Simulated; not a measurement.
**Na3Hg (I4/mmm): surface slab, by script**

Wanted for Na3Hg (I4/mmm): a surface slab.

Program: the Python package of the program. Level of theory: DFT r2SCAN, plane waves, PAW. These are calculated values, not measurements.

## Step 1: Starting point

Symmetry: I4/mmm, No. 139, tetragonal system. Conventional cell: a = 4.902 Å, b = 4.902 Å, c = 9.220 Å, α = 90.00°, β = 90.00°, γ = 90.00°. Around Na (site symmetry -4m2) lie 8 Na at 3.36 to 3.47 Å and 4 Hg at 3.36 Å. Na (site symmetry 4/mmm) is surrounded by 8 Na at 3.36 Å and 4 Hg at 3.47 Å. Hg (site symmetry 4/mmm) has 12 Na at 3.36 to 3.47 Å as nearest neighbours.

No structure file is read: the coordinates are typed or built in the script.

## Step 2: Script

The input, slab.py:

```python
"""A surface of Na3Hg: energy and work function."""

import warnings

import dft as az
from ase import Atoms
from ase.build import surface
import numpy as np

warnings.simplefilter("ignore", az.DeckWarning)

atoms = Atoms(
    ["Na", "Na", "Na", "Hg"],
    scaled_positions=[
        [0.75, 0.25, 0.5],
        [0.25, 0.75, 0.5],
        [0.5, 0.5, 0.0],
        [0.0, 0.0, 0.0],
    ],
    cell=[
        [-2.450865, 2.450865, 4.609905],
        [2.450865, -2.450865, 4.609905],
        [2.450865, 2.450865, -4.609905],
    ],
    pbc=True,
)
# Miller indices count the vectors of the cell as typed
slab = surface(atoms, (0, 1, 0), 2, vacuum=8.0)
slab.pbc = True

print(slab.get_chemical_formula(), "area {:.3f} A^2, cell height {:.2f} A".format(np.linalg.norm(np.cross(slab.cell[0], slab.cell[1])), slab.cell[2, 2]))


def settings(structure):
    return (
        az.Crystal.from_ase(structure).calculation()
        .functional(az.Functional.R2SCAN)
        .occupations("cold", width=150 * az.meV)
    )


job = (
    settings(slab)
    .kpoints(4, 4, 1)
    .electric_field(axis=3, dipole_correction=True)
    .relax(force_tolerance=0.03, max_steps=30)
)
out = job.run(threads=1, backend="cpu")
r = out.report

print(f"slab free energy {r['free_energy_ev']:.4f} eV, Fermi level {r['fermi_energy_ev']:.3f} eV")
for key, value in r["work_function"].items():
    if isinstance(value, float):
        print(f"{key:34s} {value:12.5f}")

# surface energy from the bulk energy at the same settings
bulk = settings(atoms).kpoints(7, 7, 7).run(threads=1, backend="cpu").report
excess = r["free_energy_ev"] - bulk["free_energy_ev"] * len(slab) / len(atoms)
area = np.linalg.norm(np.cross(slab.cell[0], slab.cell[1]))
print(f"mean surface energy {excess / (2 * area) * 16.02177:.3f} J/m^2 ({1000 * excess / (2 * area):.1f} meV/A^2)")

print("atom   z before  z after (A)")
for atom, site in zip(slab, out.lattice.sites):
    print(f"{atom.symbol:3s} {atom.z:9.3f} {site.position_ang[2]:9.3f}")
```

## Step 3: What the engine is handed

The engine receives this input (first run):

```yaml
crystal:
  lattice:
    - [5.767556034012587, 0.0, 0.0]
    - [-3.6846151097105446, 4.437151574914673, 0.0]
    - [0.0, -0.0, 23.57412918363115]
  atoms:
    - { symbol: Na, position: [0.30509159992530516, 0.6949084000746946, 0.38525361357189] }
    - { symbol: Na, position: [0.915274799775916, 0.0847252002240838, 0.477050722714378] }
    - { symbol: Na, position: [0.6101831998506109, 0.3898168001493893, 0.431152168143134] }
    - { symbol: Hg, position: [0.0, 0.0, 0.339355059000646] }
    - { symbol: Na, position: [0.5254579996265267, 0.47454200037347316, 0.5688478318568659] }
    - { symbol: Na, position: [0.1356411994771375, 0.8643588005228624, 0.660644940999354] }
    - { symbol: Na, position: [0.8305495995518323, 0.16945040044816795, 0.61474638642811] }
    - { symbol: Hg, position: [0.22036639970122154, 0.7796336002987787, 0.5229492772856219] }
kpoints:
  mp_grid:
    grid: [4, 4, 1]
hamiltonian:
  xc: r2scan
efield:
  axis: 3
  dipole_correction: true
scf:
  occupations:
    method: cold
    width: 0.15
relax:
  f_tol: 0.03
  max_steps: 30
```

## Step 4: The run

Launch:

```
$ python slab.py
```

Log:

```text
Hg2Na6 area 25.592 A^2, cell height 23.57 A
slab free energy -36587.1696 eV, Fermi level 0.249 eV
ramp_position                           0.95000
ramp_width                              0.10000
amplitude_v_ang                         0.00000
dipole_field_v_ang                      0.01476
dipole_moment_e_ang                     0.04921
phi_plus_ev                             2.60894
phi_minus_ev                            2.95697
vacuum_level_plus_ev                    2.85803
vacuum_level_minus_ev                   3.20606
flatness_plus_ev_ang                    0.00044
flatness_minus_ev_ang                   0.00008
ramp_density_extremum_e_ang3            0.00000
ramp_density_minimum_e_ang3            -0.00000
ramp_density_bound_e_ang3               0.00001
ramp_density_effective_e_ang3           0.00000
plane_spacing_ang                       0.13097
mean surface energy 0.376 J/m^2 (23.5 meV/A^2)
atom   z before  z after (A)
Na      9.082     8.311
Na     11.246    11.270
Na     10.164    10.169
Hg      8.000     8.440
Na     13.410    13.366
Na     15.574    15.785
Na     14.492    14.393
Hg     12.328    12.561
```

Wall time 13 min (1 thread of Arm Neoverse N1, shared host); peak memory 2.2 GiB.

## Step 5: What changed from run to run

The engine's inputs for the other runs:

Run 2, against run 1:

```diff
@@ -3,3 +3,3 @@
-    - [5.767556034012587, 0.0, 0.0]
-    - [-3.6846151097105446, 4.437151574914673, 0.0]
-    - [0.0, -0.0, 23.57412918363115]
+    - [-2.450865, 2.450865, 4.609905]
+    - [2.450865, -2.450865, 4.609905]
+    - [2.450865, 2.450865, -4.609905]
@@ -7,8 +7,4 @@
-    - { symbol: Na, position: [0.30509159992530516, 0.6949084000746946, 0.38525361357189] }
-    - { symbol: Na, position: [0.915274799775916, 0.0847252002240838, 0.477050722714378] }
-    - { symbol: Na, position: [0.6101831998506109, 0.3898168001493893, 0.431152168143134] }
-    - { symbol: Hg, position: [0.0, 0.0, 0.339355059000646] }
-    - { symbol: Na, position: [0.5254579996265267, 0.47454200037347316, 0.5688478318568659] }
-    - { symbol: Na, position: [0.1356411994771375, 0.8643588005228624, 0.660644940999354] }
-    - { symbol: Na, position: [0.8305495995518323, 0.16945040044816795, 0.61474638642811] }
-    - { symbol: Hg, position: [0.22036639970122154, 0.7796336002987787, 0.5229492772856219] }
+    - { symbol: Na, position: [0.7499999999999999, 0.25000000000000006, 0.49999999999999994] }
+    - { symbol: Na, position: [0.25, 0.75, 0.5] }
+    - { symbol: Na, position: [0.5, 0.5, 0.0] }
+    - { symbol: Hg, position: [0.0, 0.0, 0.0] }
@@ -17 +13 @@
-    grid: [4, 4, 1]
+    grid: [7, 7, 7]
@@ -20,3 +15,0 @@
-efield:
-  axis: 3
-  dipole_correction: true
@@ -27,3 +19,0 @@
-relax:
-  f_tol: 0.03
-  max_steps: 30
```

## Step 6: Run by run

The 2 runs, in the order started:

| run | kind of run | system | space group at the end | k mesh | efield.axis | efield.dipole_correction | energy from run 2 (meV/atom) | SCF cycles in all | CPU time (s) |
| --- | --- | --- | --- | --- | --- | --- | --- | --- | --- |
| 1 | relaxation | Na3Hg (8 atoms) | Cm | [4, 4, 1] | 3 | yes | 150.26 | 60 | 750 |
| 2 | single point | Na3Hg (4 atoms) | I4/mmm | [7, 7, 7] | not set | not set | 0.00 | 8 | 22 |

Energies are free energies F = E - TS of the smeared occupations. 

## Step 7: The relaxation of run 1, step by step

The steps of the relaxation:

| step | energy from step 1 (eV/cell) | largest force component (eV/Å) |
| --- | --- | --- |
| 1 | 0.0000 | 0.2722 |
| 2 | -0.0509 | 0.2185 |
| 3 | -0.1241 | 0.1295 |
| 4 | -0.1594 | 0.0758 |
| 5 | -0.1784 | 0.0393 |
| 6 | -0.1854 | 0.0393 |
| 7 | -0.1867 | 0.0131 |

Step 1 is the start.

## Step 8: Work function (run 1)

z (Å), potential (eV) and a bar:
```
      0.0       3.03 #############################
      0.5       3.11 ##############################
      1.0       3.19 ##############################
      1.6       3.21 ##############################
      2.2       3.21 ##############################
      2.8       3.21 ##############################
      3.3       3.21 ##############################
      3.8       3.21 ##############################
      4.3       3.20 ##############################
      4.8       3.20 ##############################
      5.5       3.17 ##############################
      6.0       3.11 ##############################
      6.5       2.92 #############################
      7.1       2.29 ###########################
      7.6      -0.09 ###################
      8.1      -5.90 
      8.8      -4.60 ####
      9.3      -0.35 ##################
      9.8      -0.63 #################
     10.3      -1.59 ##############
     10.9      -0.80 #################
     11.4      -1.70 ##############
     12.0      -2.29 ############
     12.6      -3.88 #######
     13.1      -4.53 ####
     13.6      -2.17 ############
     14.1      -1.70 ##############
     14.7      -1.28 ###############
     15.3      -0.36 ##################
     15.8      -1.70 ##############
     16.4       0.88 ######################
     16.9       2.05 ##########################
     17.4       2.51 ############################
     17.9       2.72 ############################
     18.6       2.81 #############################
     19.1       2.84 #############################
     19.6       2.85 #############################
     20.2       2.86 #############################
     20.7       2.86 #############################
     21.2       2.86 #############################
     21.9       2.86 #############################
     22.4       2.86 #############################
     22.9       2.94 #############################
     23.4       3.01 #############################
```

The table samples the curve, which swings with the atomic planes.

Vacuum levels 2.858 and 3.206 eV, Fermi level 0.249 eV.

## Step 9: Outcome

| quantity | value |
| --- | --- |
| mean surface energy | 0.376 J/m² |
| runs compared | 2 |
| moves of the relaxation of run 1 | 6 |
| energy gained in run 1 | 23.3 meV/atom |
| last largest force component of run 1 | 0.0131 eV/Å |
| vacuum level less Fermi level, upper / lower face (run 1) | 2.61 / 2.96 eV |

What this shows: Miller indices refer to the cell that the script starts from. The surface energy is the mean of both faces of a thin slab, not converged with thickness. Run 1: The relaxation took 6 moves; the largest shift is 0.826 Å, of atom 1 (Na). So large a move can change the bonding: the results belong to the relaxed structure. The two faces differ by 0.35 eV, so the slab carries a dipole. For a metal this k-point mesh is coarse: on a finer one energies can move by several to tens of meV an atom and pressures by half a GPa or more, differences at one mesh by less. An absolute Fermi energy rests on an arbitrary zero of the periodic potential and has no direct meaning. Spin-orbit coupling, which matters for elements this heavy, is left out. The structure comes from a database of computed cells and needn't be a stable or known phase. The slab is thin and cut from the structure as given; a cut can leave two unlike or polar faces, and the surface energy is then their mean. Miller indices refer to the vectors of the cell as typed, and the lattice isn't relaxed for this functional, so relaxation and surface energy can hold strain.
